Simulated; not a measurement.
# MgV3CrS8: from the listed structure to its properties, part 2 of 4

Aim: for MgV3CrS8, relax cell and atoms, see whether it has a gap, which orbitals make up the states near it and how charge is shared and compare with the cell as listed.

DFT PBE, scalar-relativistic, plane waves, PAW. The steps go on from the part before.

### 3 Full relaxation

The input, input.yaml:

```yaml
crystal:
  lattice:
    - [6.031473936, -3.4788448986, 0.0]
    - [6.031473936, 3.4788448986, 0.0]
    - [-4.0266298859, 0.0, 5.8199332922]
  atoms:
    - { symbol: Mg, position: [0.129137, 0.129137, 0.886102] }
    - { symbol: V, position: [0.5167385, 0.5167385, 0.489642], spin: 1.37 }
    - { symbol: V, position: [0.517072, 0.956355, 0.489377], spin: 1.36 }
    - { symbol: V, position: [0.956355, 0.517072, 0.489377], spin: 1.36 }
    - { symbol: Cr, position: [0.505059, 0.505059, 0.013595], spin: 2.84 }
    - { symbol: S, position: [0.74786, 0.74786, 0.252947] }
    - { symbol: S, position: [0.263127, 0.707494, 0.732506] }
    - { symbol: S, position: [0.266046, 0.266046, 0.297407] }
    - { symbol: S, position: [0.707494, 0.263127, 0.732506] }
    - { symbol: S, position: [0.751442, 0.751442, 0.753084] }
    - { symbol: S, position: [0.258799, 0.747394, 0.2528] }
    - { symbol: S, position: [0.2628645, 0.2628645, 0.732676] }
    - { symbol: S, position: [0.747394, 0.258799, 0.2528] }
basis:
  ecutwfc: 420
kpoints:
  mp_grid: { grid: [6, 6, 6] }
hamiltonian:
  xc: pbe
scf:
  occupations: { method: gaussian, width: 0.1 }
output:
  forces: true
  stress: true
  eigenvalues: true
  populations: true
magnetization:
  spin_polarized: true
relax:
  adjacent_minimum: "off"
  f_tol: 0.005
  max_steps: 80
  cell: { stress_tol: 0.05 }
```

Started as:

```sh
> dft run input.yaml --threads 4 --pin off --max-ram 9216MiB --backend cpu --events-out ev --progress --plain --runs-dir out
```

What it wrote:

```text
Warning: RAYON_NUM_THREADS=4 ignored (pool sized by the plan → 4); use --threads N
Engine: dft, aarch64-unknown-linux-gnu
Pseudopotentials: kind: paw
Pseudopotential: Mg, paw, valence charge 10, recommended cutoff 420 eV (normal), Mg.paw
Pseudopotential: V, paw, valence charge 13, recommended cutoff 420 eV (normal), V.paw
Pseudopotential: Cr, paw, valence charge 14, recommended cutoff 420 eV (normal), Cr.paw
Pseudopotential: S, paw, valence charge 6, recommended cutoff 420 eV (normal), S.paw
Functional definition: PBE
  parameter kappa = 0.804
  parameter beta = 0.06672455060314922
  exchange = pbe_x(kappa = kappa, mu = beta*pi^2/3)
  correlation = pbe_c(beta = beta)
Crystal: 13 atoms, lattice volume = 244.234 Å³
Basis set: ecut = 420 eV, 4775 PW (Γ), exchange–correlation on 96×96×96 points (8 copies of the dense FFT grid, shifted against one another)
Bands: 72, of which v1, the nominal top of the filled ones, is band 56 counted from 1 (55 counted from 0)
Symmetry: 2 space group operations
Space group: Cm (ITA 8), of the structure as read, at distance tolerance 6.3e-5 Å
Magnetic group: BNS 8.32 (UNI 39), of the structure as read, at distance tolerance 6.3e-5 Å
k-points: 68 of 216 (time reversal used)
Non-local potential: Mg, projectors of the file, l = 0: 3, l = 1: 2, l = 2: 1
Non-local potential: V, projectors of the file, l = 0: 3, l = 1: 2, l = 2: 3, l = 3: 1
Non-local potential: Cr, projectors of the file, l = 0: 3, l = 1: 2, l = 2: 3, l = 3: 1
Non-local potential: S, projectors of the file, l = 0: 2, l = 1: 2, l = 2: 2
PAW form: soft (Blöchl's): semilocal exchange-correlation on the pseudo side does not see the compensation charge
PAW one-centre angular grid: Mg, 110 points (default); XC on 64 Gauss nodes
PAW one-centre angular grid: V, 590 points (default); XC on 64 Gauss nodes
PAW one-centre angular grid: Cr, 590 points (default); XC on 64 Gauss nodes
PAW one-centre angular grid: S, 110 points (default); XC on 64 Gauss nodes
Initial density: superposition of atomic densities (chi_scale 0.1, normalization cell, long waves kept (reshape's long-wave potential 0.03 eV rms))
Starting moments: Σ|m| = 6.93 μB on 4 of 13 sites
Initial wavefunctions: pseudopotential atomic-orbital guess
Functional: x = pbe(κ = 0.804, μ = 0.2195149727645171), c = pbe(β = 0.06672455060314922)
SCF iter   1: F=—  HF=-21268.279149 eV  |F-HF|=—  |Δ(HF+E_count)|=         —  Δρ=2.55e-2 (↑2.52e-2 ↓2.55e-2)  dr2=1.12e1  dr2_m=2.89e-1  M=6.591 μB ∫|m|=7.442 μB  β_m=0.30  ethr=3.10e-3  ⟨swp⟩=6.8  Hψ=41220  notcnv=0
Mixer restart at iter 1: flushing history
preconditioner: auto → Kerker (q_TF=auto, 2.392 Å⁻¹)  [metal: Δε(μ)=0.004 eV  Ē_g=6.981 eV  σ=0.100 eV  W_gap=0.02  n_scr=58 (ndim 8)  ℏωp=20.0 eV  f_vac=0.000  D(μ)=8.15/eV (n_scr^D=58)]
spin=Collinear: Kerker preconditioning applied to the charge; magnetization (m = ρ↑ − ρ↓) channel mixes plain (no charge-response kernel on spin).
SCF iter   2: F=—  HF=-21268.171945 eV  |F-HF|=—  |Δ(HF+E_count)|=   1.07e-1  Δρ=1.93e-2 (↑1.93e-2 ↓1.91e-2)  dr2=7.46e0  dr2_m=1.93e-1  M=6.675 μB ∫|m|=7.608 μB  β_m=0.65  ethr=3.10e-3  ⟨swp⟩=2.0  Hψ=12301  notcnv=0  defer=1098
SCF iter   3: F=—  HF=-21267.134972 eV  |F-HF|=—  |Δ(HF+E_count)|=    1.04e0  Δρ=7.97e-3 (↑7.97e-3 ↓5.80e-3)  dr2=7.68e-1  dr2_m=9.64e-3  M=6.923 μB ∫|m|=8.165 μB  β_m=0.62  ethr=3.10e-3  ⟨swp⟩=3.0  Hψ=15634  notcnv=0  defer=1098
SCF iter   4: F=—  HF=-21267.033766 eV  |F-HF|=—  |Δ(HF+E_count)|=   1.01e-1  Δρ=4.69e-3 (↑4.69e-3 ↓4.09e-3)  dr2=2.45e-1  dr2_m=5.35e-3  M=6.976 μB ∫|m|=8.335 μB  β_m=0.80  ethr=6.92e-4  ⟨swp⟩=3.1  Hψ=20052  notcnv=0  defer=955
SCF iter   5: F=—  HF=-21267.154818 eV  |F-HF|=—  |Δ(HF+E_count)|=         —  Δρ=1.84e-3 (↑1.84e-3 ↓1.82e-3)  dr2=4.64e-2  dr2_m=3.70e-3  M=6.991 μB ∫|m|=8.473 μB  β_m=0.80  ethr=2.21e-4  ⟨swp⟩=2.2  Hψ=15453  notcnv=0  defer=955
Mixer restart at iter 5: flushing history
SCF iter   6: F=—  HF=-21267.161307 eV  |F-HF|=—  |Δ(HF+E_count)|=   6.49e-3  Δρ=9.13e-4 (↑9.13e-4 ↓8.70e-4)  dr2=2.28e-2  dr2_m=3.62e-4  M=6.991 μB ∫|m|=8.494 μB  β_m=0.90  ethr=4.18e-5  ⟨swp⟩=2.1  Hψ=13005  notcnv=0  defer=934
SCF iter   7: F=—  HF=-21267.166984 eV  |F-HF|=—  |Δ(HF+E_count)|=   5.68e-3  Δρ=1.14e-3 (↑1.14e-3 ↓4.56e-4)  dr2=8.93e-3  dr2_m=4.86e-4  M=6.991 μB ∫|m|=8.504 μB  β_m=0.82  ethr=2.05e-5  ⟨swp⟩=2.0  Hψ=16030  notcnv=0  defer=934
SCF iter   8: F=—  HF=-21267.167725 eV  |F-HF|=—  |Δ(HF+E_count)|=   7.41e-4  Δρ=6.73e-4 (↑6.73e-4 ↓2.13e-4)  dr2=1.89e-3  dr2_m=2.20e-4  M=6.991 μB ∫|m|=8.508 μB  β_m=0.74  ethr=8.05e-6  ⟨swp⟩=2.0  Hψ=18366  notcnv=0  defer=945
SCF iter   9: F=—  HF=-21267.168140 eV  |F-HF|=—  |Δ(HF+E_count)|=   4.15e-4  Δρ=2.28e-4 (↑2.28e-4 ↓8.07e-5)  dr2=2.47e-4  dr2_m=1.96e-5  M=6.991 μB ∫|m|=8.504 μB  β_m=0.86  ethr=1.70e-6  ⟨swp⟩=2.0  Hψ=16526  notcnv=0  defer=929
SCF iter  10: F=—  HF=-21267.168353 eV  |F-HF|=—  |Δ(HF+E_count)|=   2.13e-4  Δρ=1.42e-4 (↑1.42e-4 ↓4.68e-5)  dr2=8.30e-5  dr2_m=8.43e-6  M=6.991 μB ∫|m|=8.504 μB  β_m=0.88  ethr=2.22e-7  ⟨swp⟩=2.0  Hψ=16298  notcnv=0  defer=935
SCF iter  11: F=—  HF=-21267.168350 eV  |F-HF|=—  |Δ(HF+E_count)|=   2.52e-6  Δρ=5.31e-5 (↑5.31e-5 ↓1.76e-5)  dr2=1.42e-5  dr2_m=1.39e-6  M=6.991 μB ∫|m|=8.503 μB  β_m=0.85  ethr=7.48e-8  ⟨swp⟩=2.0  Hψ=16342  notcnv=0  defer=929
SCF iter  12: F=—  HF=-21267.168352 eV  |F-HF|=—  |Δ(HF+E_count)|=   2.11e-6  Δρ=2.57e-5 (↑2.57e-5 ↓1.28e-5)  dr2=3.85e-6  dr2_m=2.74e-7  M=6.991 μB ∫|m|=8.504 μB  β_m=0.87  ethr=1.28e-8  ⟨swp⟩=2.0  Hψ=17019  notcnv=0  defer=929
SCF iter  13: F=—  HF=-21271.372816 eV  |F-HF|=—  |Δ(HF+E_count)|=         —  Δρ=8.24e-2 (↑8.24e-2 ↓7.89e-2)  dr2=4.56e-2  dr2_m=1.45e1  M=-0.757 μB ∫|m|=6.420 μB  β_m=1.00  ethr=3.47e-9  ⟨swp⟩=2.0  Hψ=13921  notcnv=0  defer=929
Mixer restart at iter 13: flushing history
SCF iter  14: F=—  HF=-21267.147766 eV  |F-HF|=—  |Δ(HF+E_count)|=    4.23e0  Δρ=1.08e-2 (↑6.40e-3 ↓1.08e-2)  dr2=6.02e-2  dr2_m=1.61e-1  M=-1.000 μB ∫|m|=7.274 μB  β_m=0.87  ethr=4.50e-5  ⟨swp⟩=3.3  Hψ=23440  notcnv=0  defer=937
SCF iter  15: F=—  HF=-21267.146618 eV  |F-HF|=—  |Δ(HF+E_count)|=   1.15e-3  Δρ=3.11e-3 (↑3.11e-3 ↓1.21e-3)  dr2=2.22e-2  dr2_m=6.00e-3  M=-1.000 μB ∫|m|=7.400 μB  β_m=0.88  ethr=4.50e-5  ⟨swp⟩=2.5  Hψ=19827  notcnv=0  defer=1058
SCF iter  16: F=—  HF=-21267.152420 eV  |F-HF|=—  |Δ(HF+E_count)|=   5.80e-3  Δρ=1.91e-3 (↑1.21e-3 ↓1.91e-3)  dr2=7.24e-3  dr2_m=3.50e-3  M=-1.000 μB ∫|m|=7.532 μB  β_m=0.82  ethr=2.00e-5  ⟨swp⟩=2.0  Hψ=18416  notcnv=0  defer=1120
SCF iter  17: F=—  HF=-21267.149747 eV  |F-HF|=—  |Δ(HF+E_count)|=   2.67e-3  Δρ=4.23e-4 (↑4.23e-4 ↓3.09e-4)  dr2=8.44e-4  dr2_m=8.84e-5  M=-1.000 μB ∫|m|=7.539 μB  β_m=0.70  ethr=6.52e-6  ⟨swp⟩=2.0  Hψ=18324  notcnv=0  defer=1122
SCF iter  18: F=—  HF=-21267.149721 eV  |F-HF|=—  |Δ(HF+E_count)|=         —  Δρ=9.83e-5 (↑9.83e-5 ↓7.36e-5)  dr2=1.35e-4  dr2_m=6.76e-6  M=-1.000 μB ∫|m|=7.548 μB  ethr=7.61e-7  ⟨swp⟩=2.0  Hψ=17225  notcnv=0  defer=1122
Mixer restart at iter 18: flushing history
SCF iter  19: F=—  HF=-21267.168354 eV  |F-HF|=—  |Δ(HF+E_count)|=         —  Δρ=1.60e-5 (↑1.60e-5 ↓8.28e-6)  dr2=1.70e-6  dr2_m=4.75e-8  M=6.991 μB ∫|m|=8.504 μB  β_m=0.70  ethr=3.47e-9  ⟨swp⟩=3.9  Hψ=17716  notcnv=0  defer=717
SCF iter  20: F=—  HF=-21267.168354 eV  |F-HF|=—  |Δ(HF+E_count)|=   1.05e-7  Δρ=8.67e-6 (↑8.67e-6 ↓3.44e-6)  dr2=3.57e-7  dr2_m=3.37e-8  M=6.991 μB ∫|m|=8.503 μB  β_m=0.63  ethr=1.54e-9  ⟨swp⟩=2.0  Hψ=18226  notcnv=0  defer=717
SCF iter  21: F=—  HF=-21267.168354 eV  |F-HF|=—  |Δ(HF+E_count)|=   2.53e-8  Δρ=2.62e-6 (↑2.62e-6 ↓2.25e-6)  dr2=1.24e-7  dr2_m=1.38e-9  M=6.991 μB ∫|m|=8.503 μB  β_m=0.81  ethr=3.22e-10  ⟨swp⟩=2.1  Hψ=15244  notcnv=0  defer=717
SCF iter  22: F=—  HF=-21267.168354 eV  |F-HF|=—  |Δ(HF+E_count)|=   5.17e-8  Δρ=3.05e-6 (↑3.05e-6 ↓1.19e-6)  dr2=5.56e-8  dr2_m=4.22e-9  M=6.991 μB ∫|m|=8.503 μB  β_m=0.74  ethr=1.11e-10  ⟨swp⟩=2.0  Hψ=15293  notcnv=0  defer=717
SCF iter  23: F=-21267.168354 eV  HF=-21267.168354 eV  |F-HF|=3.30e-9  |Δ(HF+E_count)|=   1.14e-8  Δρ=8.23e-7 (↑8.23e-7 ↓5.41e-7)  dr2=8.93e-9  dr2_m=2.21e-10  M=6.991 μB ∫|m|=8.503 μB  ethr=5.01e-11  ⟨swp⟩=7.9  Hψ=36478  notcnv=0
SCF 1 converged in 23 iterations: F = -21267.168354 eV  dr2 = 8.93e-9
relax step   1: F+E_penalty+E_count = -21267.16835434 eV  Δ(F+E_penalty+E_count) = +0.000e0 eV  max|allowed force component| = 1.836e-1 eV/Å  Δτ_max = 0.0000 Å  P = -0.350 GPa  Ω = 244.234 Å³  (23 SCF iters, dr2 threshold 1.00e-7 eV, accepted)
[... from here on, the SCF cycles and remarks between the steps are left out ...]
relax step   2: F+E_penalty+E_count = -21267.17156074 eV  Δ(F+E_penalty+E_count) = -3.206e-3 eV  max|allowed force component| = 5.227e-2 eV/Å  Δτ_max = 0.0142 Å  P = -0.083 GPa  Ω = 243.920 Å³  energy of the carried Pulay correction = +4.349e-5 eV  (8 SCF iters, dr2 threshold 1.30e-6 eV, accepted)
relax step   3: F+E_penalty+E_count = -21267.17270177 eV  Δ(F+E_penalty+E_count) = -1.141e-3 eV  max|allowed force component| = 3.046e-2 eV/Å  Δτ_max = 0.0060 Å  P = +0.010 GPa  Ω = 243.540 Å³  energy of the carried Pulay correction = +9.611e-5 eV  (8 SCF iters, dr2 threshold 1.71e-7 eV, accepted)
relax step   4: F+E_penalty+E_count = -21267.17283859 eV  Δ(F+E_penalty+E_count) = -1.368e-4 eV  max|allowed force component| = 1.837e-2 eV/Å  Δτ_max = 0.0042 Å  P = +0.005 GPa  Ω = 243.537 Å³  energy of the carried Pulay correction = +9.657e-5 eV  (9 SCF iters, dr2 threshold 5.80e-8 eV, accepted)
relax step   5: F+E_penalty+E_count = -21267.17287257 eV  Δ(F+E_penalty+E_count) = -3.398e-5 eV  max|allowed force component| = 5.263e-3 eV/Å  Δτ_max = 0.0022 Å  P = +0.002 GPa  Ω = 243.554 Å³  energy of the carried Pulay correction = +9.416e-5 eV  (8 SCF iters, dr2 threshold 2.11e-8 eV, accepted)
relax step   6: F+E_penalty+E_count = -21267.17287184 eV  Δ(F+E_penalty+E_count) = +7.281e-7 eV  max|allowed force component| = 1.701e-3 eV/Å  Δτ_max = 0.0004 Å  P = -0.004 GPa  Ω = 243.591 Å³  energy of the carried Pulay correction = +8.905e-5 eV  (9 SCF iters, dr2 threshold 1.73e-9 eV, accepted)
relax step   7: F+E_penalty+E_count = -21267.17279384 eV  Δ(F+E_penalty+E_count) = +7.800e-5 eV  max|allowed force component| = 1.705e-3 eV/Å  Δτ_max = 0.0000 Å  P = -0.004 GPa  Ω = 243.591 Å³  stress off target by 6.49e-3 GPa  SCF on the basis re-selected at this cell (its energy is not comparable with the rows above)  (6 SCF iters)
basis re-selected at this cell: Δ(F+E_penalty+E_count) = +7.800e-5 eV, ΔP = -0.000 GPa vs the last step (what re-selecting the basis moved, of the pressure what is left beyond the Pulay correction that the steps carried, after the strain that the cell walked since its last selection, with what the two solves' SCF thresholds leave and, on support functions, any second-order correction that the steps lacked; it is no measure of the basis error at this ecutwfc). This SCF's stress stands 6.49e-3 GPa from its target on what of the cell is left free (relax.cell.stress_tol is 5.00e-2 GPa) and its largest allowed force component is 1.70e-3 eV/Å (relax.f_tol is 5.00e-3 eV/Å): within both
SCF converged after 6 iterations
Magnetization: 6.9896 μB (58.9948 up, 52.0052 down)
Absolute magnetization: 8.4749 μB (∫|ρ↑−ρ↓|, with the PAW one-centre terms)
Spin contamination: 0.2328 ħ² per cell (⟨S²⟩ above its minimum at these occupations)
Per-site moments (μB) at R_I (Å): [(0.006447859114386271, 0.9818070704888893), (1.2427287842443984, 0.9588610876141733), (1.233926303381143, 0.9576823121971416), (1.233926303381144, 0.9576823121971416), (2.595033728732818, 0.9949736313876999), (-0.06809720886641236, 0.9583616341533232), (-0.06541795563838985, 0.9908797418439834), (-0.04736747446475248, 0.9818070704888893), (-0.06541795563838985, 0.9908797418439834), (-0.03666490377905364, 0.9612016802662947), (-0.0683568608717668, 0.9576823121971416), (-0.06544970301180009, 0.9909714346615466), (-0.06835686087176655, 0.9576823121971416)]
Free energy (F): -21267.172794 eV
Harris-Foulkes:  -21267.172794 eV  (|F-HF|=3.64e-12)
Internal energy: -21267.140863 eV  (E = F + TS)
E sigma→0 (E₀):  -21267.156828 eV
Entropy (-TS):   -0.031931 eV (-2.456 meV/atom)
Fermi energy:    7.903057 eV
--- Per-component energies (eV) ---
  E_band       = -1368.003444
  E_kinetic    = 2277.426794
  E_local      = -9953.918461  (includes V_loc(G=0)·N_el)
  E_nonlocal   = 266.035342
  E_hartree    = 4175.358129
  E_xc         = -1336.110092
  E_vxc        = -1409.905263  (∫ρ·V_xc dr)
  E_paw        = -9628.154240  (= ΣΔE_a)
  E_vpaw       = -898.359546  (= ΣTr[D̂ρ^β])
  E_aug_tail   = 0.001168  (compensation charges beyond the density's cutoff)
  E_ewald      = -7067.779502
  E_smearing   = -0.031931  (= −TS)
  E_closure    = 0.000000  (closes the sum)
  Σ components = -21267.172794   (vs F -21267.172794, Δ=0.00e0)
--- Forces (eV/Å), atoms counted from 1 ---
  atom   1  Mg     0.00021221    -0.00000000    -0.00170453
  atom   2  V     -0.00151114     0.00000000     0.00150655
  atom   3  V     -0.00029444     0.00104674    -0.00068511
  atom   4  V     -0.00029444    -0.00104674    -0.00068511
  atom   5  Cr     0.00083037     0.00000000    -0.00089894
  atom   6  S      0.00059658     0.00000000     0.00010315
  atom   7  S     -0.00045554    -0.00080040     0.00038017
  atom   8  S     -0.00010189     0.00000000     0.00147658
  atom   9  S     -0.00045554     0.00080040     0.00038017
  atom  10  S      0.00049940    -0.00000000     0.00037069
  atom  11  S      0.00004986    -0.00007737    -0.00044339
  atom  12  S      0.00087503     0.00000000     0.00064386
  atom  13  S      0.00004986     0.00007737    -0.00044339
  max |Σ_I F_I| component: 6.86e-7 eV/Å
--- Stress (GPa, compression-positive) ---
       -0.003097       0.000000      -0.000513
        0.000000      -0.003339      -0.000000
       -0.000513      -0.000000      -0.006411
  P = ⅓ Tr σ = -0.0043 GPa (-0.043 kbar)
--- Band table (eV; the first three rows and the last of 136) ---
  k-point 0 ↑: bands = ["-67.2285", "-64.9929", "-57.4237", "-57.4156", "-57.4096", "-36.3553", "-36.3358", "-36.3353", "-33.9903", "-33.9901", "-33.9771", "-31.3181", "-31.2917", "-31.2879", "-31.2401", "-31.2401", "-31.2312", "-31.2249", "-31.2124", "-31.2098", "-6.1632", "-4.6801", "-4.6403", "-4.4552", "-4.4497", "-4.2258", "-4.2254", "-4.1644", "1.7521", "2.1085", "2.1941", "2.1948", "2.9529", "3.2442", "3.2454", "4.3379", "4.3384", "4.8073", "4.8079", "4.8686", "4.8827", "5.1361", "5.1412", "5.3263", "5.3966", "5.3988", "5.8870", "5.8883", "5.9748", "6.3752", "6.3761", "6.6432", "7.0240", "7.1065", "7.1074", "7.1799", "7.2920", "7.2937", "7.7856", "7.7968", "8.1897", "8.2946", "8.6928", "8.6955", "10.1998", "10.1998", "10.5113", "10.5144", "10.6840", "10.7944", "10.7992", "10.8075"]
[... 3 lines left out ...]
--- Relaxed structure (6 steps of the walk, 6 accepted, 1 SCFs on fresh bases) ---
  F+E_penalty+E_count = -21267.17279384 eV   max|allowed force component| = 1.705e-3 eV/Å   (the final SCF, on the basis selected at the relaxed cell)
  cell:  # Å, volume = 243.5910 Å³
    - [6.025042860260668, -3.477808381564197, 0.0007087596333735947]
    - [6.025042860260668, 3.477808381564197, 0.0007087596333735951]
    - [-4.021652579212536, 2.518378134939289e-19, 5.812060231148062]
  atoms:
    - { symbol: Mg, position: [0.13059277724622503, 0.13059277724622503, 0.8903227156939373] }
    - { symbol: V, position: [0.5169301853787962, 0.5169301853787962, 0.4896593147100529] }
    - { symbol: V, position: [0.5167842156127632, 0.9562597295645608, 0.48912129047426217] }
    - { symbol: V, position: [0.9562597295645608, 0.5167842156127632, 0.48912129047426217] }
    - { symbol: Cr, position: [0.5041128450381767, 0.5041128450381767, 0.010685729502857967] }
    - { symbol: S, position: [0.7474737078539959, 0.7474737078539959, 0.2526516868649918] }
    - { symbol: S, position: [0.2620797288956701, 0.7093914105058073, 0.7325683623983308] }
    - { symbol: S, position: [0.26683401481093016, 0.26683401481093016, 0.2998057067212926] }
    - { symbol: S, position: [0.7093914105058073, 0.2620797288956701, 0.7325683623983308] }
    - { symbol: S, position: [0.7507683956690028, 0.7507683956690028, 0.7510623823925728] }
    - { symbol: S, position: [0.25886976425539354, 0.7471034621582724, 0.25237447887380193] }
    - { symbol: S, position: [0.26218776301040553, 0.26218776301040553, 0.732503200621505] }
    - { symbol: S, position: [0.7471034621582724, 0.25886976425539354, 0.25237447887380193] }
--- Löwdin populations: 13 sites ---
  site symbol       q [e]    m [muB]
     0     Mg      8.5678     0.0120
     1      V     12.2171     1.5820
     2      V     12.2170     1.5720
     3      V     12.2170     1.5720
     4     Cr     13.3155     2.9323
     5      S      6.3238    -0.1139
     6      S      6.6005    -0.1033
     7      S      6.6274    -0.0795
     8      S      6.6005    -0.1033
     9      S      6.3023    -0.0741
    10      S      6.3246    -0.1144
    11      S      6.6001    -0.1032
    12      S      6.3246    -0.1144
  spilling = 0.006863 (of n_electrons = 111.000000)
```

Run time: 10 min. Hardware: 4 threads of Arm Neoverse V2, shared host; peak memory 2.5 GiB.

Step by step:

```
step  energy from step 1 (eV/cell)  largest force component (eV/Å)  pressure (GPa)  volume (Å³)
   1                        0.0000                          0.1836           -0.35       244.23
   2                       -0.0032                          0.0523           -0.08       243.92
   3                       -0.0043                          0.0305            0.01       243.54
   4                       -0.0045                          0.0184            0.00       243.54
   5                       -0.0045                          0.0053            0.00       243.55
   6                       -0.0045                          0.0017            0.00       243.59
   7                       -0.0044                          0.0017            0.00       243.59
```

Step 1 is the start. Step 7 repeats the geometry before it on a plane-wave basis chosen anew for that cell, so its energy need not be comparable with the rows above.

Lengths and angles in the start's conventional setting:

|  | before | after | change |
| --- | --- | --- | --- |
| a (Å) | 12.063 | 12.050 | -0.1 % |
| b (Å) | 6.958 | 6.956 | 0.0 % |
| c (Å) | 7.077 | 7.068 | -0.1 % |
| volume (Å³/atom) | 18.79 | 18.74 | -0.3 % |
| shortest distance (Å) | 2.325 | 2.322 | -0.1 % |
| space group (0.01 Å) | Cm | R3m | changed |

The run keeps the 2 symmetry operations of the start, so it could not have lowered the symmetry.

By site:

```
atom  moment in the atom's sphere (μB)  Löwdin electrons
 Mg1                              0.01              8.57
  V2                              1.24             12.22
  V3                              1.23             12.22
  V4                              1.23             12.22
 Cr5                              2.60             13.32
  S6                             -0.07              6.32
  S7                             -0.07              6.60
  S8                             -0.05              6.63
  S9                             -0.07              6.60
 S10                             -0.04              6.30
 S11                             -0.07              6.32
 S12                             -0.07              6.60
 S13                             -0.07              6.32
```

The Löwdin counts miss 0.76 of the 111 electrons, which the atomic orbitals do not span, so they are no charges.

(Continued in part 3 of 4.)
